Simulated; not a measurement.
# Si: a test of stability by relaxation

Aim: for Si, disturb the structure and relax it again.

Computed with an electronic-structure code (DFT LDA, scalar-relativistic, plane waves, PAW, unless a step's input says otherwise).

### 1 The starting structure

It takes space group Cmcm (No. 63, orthorhombic). The conventional cell has a = 3.800 Å, b = 10.642 Å, c = 12.571 Å, α = 90.00°, β = 90.00°, γ = 90.00°. Si (site symmetry m) is surrounded by 4 Si at 2.32 to 2.36 Å. Si (site symmetry m) is surrounded by 4 Si at 2.33 to 2.36 Å.

Structure file:

```xyz
12
Lattice="1.8998 -5.3209 0.0000 1.8998 5.3209 0.0000 0.0000 0.0000 12.5713" Properties=species:S:1:pos:R:3 pbc="T T T"
Si    1.8998   -2.7356   11.8796
Si    1.8998    2.7356    0.6917
Si    1.8998   -2.7356    6.9773
Si    1.8998    2.7356    5.5939
Si    1.8998    0.7587    1.9765
Si    1.8998   -0.7587   10.5947
Si    1.8998    0.7587    4.3091
Si    1.8998   -0.7587    8.2622
Si    1.8998   -5.0134   11.4308
Si    1.8998    5.0134    1.1405
Si    1.8998   -5.0134    7.4261
Si    1.8998    5.0134    5.1452
```

It goes back to an entry of the Materials Project, which need not be the stable form.

This cell was relaxed beforehand with the same method: volume 21.18 Å³/atom, gap on the mesh 0.38 eV.

### 2 Zero of energy

The reference gives a free energy of -7302.5919 eV, pressure 0.00 GPa, largest force 0.006 eV/Å and gap on the mesh 0.38 eV. It was computed beforehand with the settings of the runs below.

### 3 The disturbance

All atoms moved at random, sigma 0.1 Å a component, cell strained at random, sigma 0.01. Displacements in the unstrained cell, with the mean shift removed:

| atom | ux (Å) | uy (Å) | uz (Å) |
| --- | --- | --- | --- |
| Si1 | -0.044 | 0.034 | -0.049 |
| Si2 | 0.053 | 0.179 | 0.042 |
| Si3 | -0.026 | -0.117 | 0.069 |
| Si4 | 0.018 | 0.126 | 0.069 |
| Si5 | -0.102 | -0.028 | -0.250 |
| Si6 | -0.059 | -0.149 | 0.039 |
| Si7 | 0.037 | -0.013 | 0.054 |
| Si8 | 0.138 | -0.003 | 0.104 |
| Si9 | -0.085 | -0.080 | 0.045 |
| Si10 | 0.239 | -0.134 | -0.063 |
| Si11 | -0.149 | 0.035 | -0.098 |
| Si12 | -0.020 | 0.151 | 0.038 |

Strain (xx, yy, zz, yz, xz, xy; engineering shear): (-0.0174, 0.0075, -0.0013, 0.0087, -0.0159, 0.0146).

### 4 Single point of the disturbed structure

File input.yaml:

```yaml
crystal:
  lattice:
    - [1.827920531, -5.3467323908, -0.0383076869]
    - [1.9056772095, 5.3744947947, 0.0080589598]
    - [-0.1000813427, 0.0547735734, 12.5547266904]
  atoms:
    - { symbol: Si, position: [0.7422016587, 0.2344757406, 0.9410969343] }
    - { symbol: Si, position: [0.2400817172, 0.7878270807, 0.0583507292] }
    - { symbol: Si, position: [0.7613148902, 0.2252522047, 0.5605173345] }
    - { symbol: Si, position: [0.2357366597, 0.7736190113, 0.450469903] }
    - { symbol: Si, position: [0.4044773821, 0.5417490524, 0.1373213224] }
    - { symbol: Si, position: [0.5698836731, 0.3992373483, 0.8458592898] }
    - { symbol: Si, position: [0.4397085431, 0.579871096, 0.3470892897] }
    - { symbol: Si, position: [0.6078627817, 0.4646254776, 0.6654956164] }
    - { symbol: Si, position: [0.9564081648, -0.0009227661, 0.9128709406] }
    - { symbol: Si, position: [0.1044132685, 1.0213999543, 0.085732454] }
    - { symbol: Si, position: [0.9285457541, -0.0071323401, 0.5829225142] }
    - { symbol: Si, position: [0.0093655068, 0.9799981403, 0.412273672] }
basis:
  ecutwfc: 420
kpoints:
  mp_grid: { grid: [8, 8, 2] }
hamiltonian:
  xc: lda
scf:
  occupations: { method: gaussian, width: 0.03 }
output:
  forces: true
  stress: true
  eigenvalues: true
```

Run with:

```console
dft run input.yaml --threads 2 --pin off --max-ram 5120MiB --backend cpu --events-out ev --progress --plain --runs-dir out
```

What it wrote (excerpt; [...] marks lines left out):

```text
Warning: RAYON_NUM_THREADS=2 ignored (pool sized by the plan → 2); use --threads N
[...]
Pseudopotentials: kind: paw
Pseudopotential: Si, paw, valence charge 4, recommended cutoff 420 eV (normal), Si.paw
Functional definition: SPW92
[...]
Crystal: 12 atoms, lattice volume = 251.240 Å³
Basis set: ecut = 420 eV, 4915 PW (Γ)
Bands: 36, of which v1, the nominal top of the filled ones, is band 24 counted from 1 (23 counted from 0)
Symmetry: 1 space group operations
Space group: P1 (ITA 1), of the structure as read, at distance tolerance 6.3e-5 Å
k-points: 68 of 128 (time reversal used)
[...]
SCF iter   1: F=—  HF=-7299.369374 eV  |F-HF|=—  |Δ(HF+E_count)|=         —  Δρ=3.71e-3  dr2=4.68e-2  ethr=1.77e-3  ⟨swp⟩=7.6  Hψ=13814  notcnv=0  defer=43
[...]
SCF iter   8: F=-7299.359847 eV  HF=-7299.359847 eV  |F-HF|=5.61e-8  |Δ(HF+E_count)|=   4.19e-8  Δρ=2.87e-6  dr2=6.97e-8  ethr=2.08e-10  ⟨swp⟩=11.5  Hψ=11720  notcnv=0
[...]
SCF converged after 8 iterations
Free energy (F): -7299.359847 eV
[...]
E sigma→0 (E₀):  -7299.359665 eV
Entropy (-TS):   -0.000363 eV (-0.030 meV/atom)
Fermi energy:    5.945904 eV
[...]
--- Forces (eV/Å), atoms counted from 1 ---
  atom   1  Si     0.62260520    -2.25148986     1.47362414
  atom   2  Si    -1.02058703    -5.63210992    -1.39458463
  atom   3  Si     0.81469092     3.05948822     0.12399312
  atom   4  Si    -0.66920323    -0.78114660    -0.52786896
  atom   5  Si     4.52420499     2.21070419     2.90129965
  atom   6  Si    -0.19466337     2.34373542    -0.96307760
  atom   7  Si    -1.56455408     1.78955309    -2.02318113
  atom   8  Si    -2.19513535    -0.86260847    -1.04191045
[...]
--- Stress (GPa, compression-positive) ---
        4.608320       2.504349       1.473609
        2.504349       7.192750      -0.921756
        1.473609      -0.921756       2.985883
  P = ⅓ Tr σ = 4.9290 GPa (49.290 kbar)
--- Band table (eV; the first three rows and the last of 68) ---
[...]
```

Wall time 43 s (2 threads of Intel Xeon at 2.50GHz (Skylake/Cascade Lake), shared host); peak memory 0.74 GiB.

(Continued in part 2 of 2.)
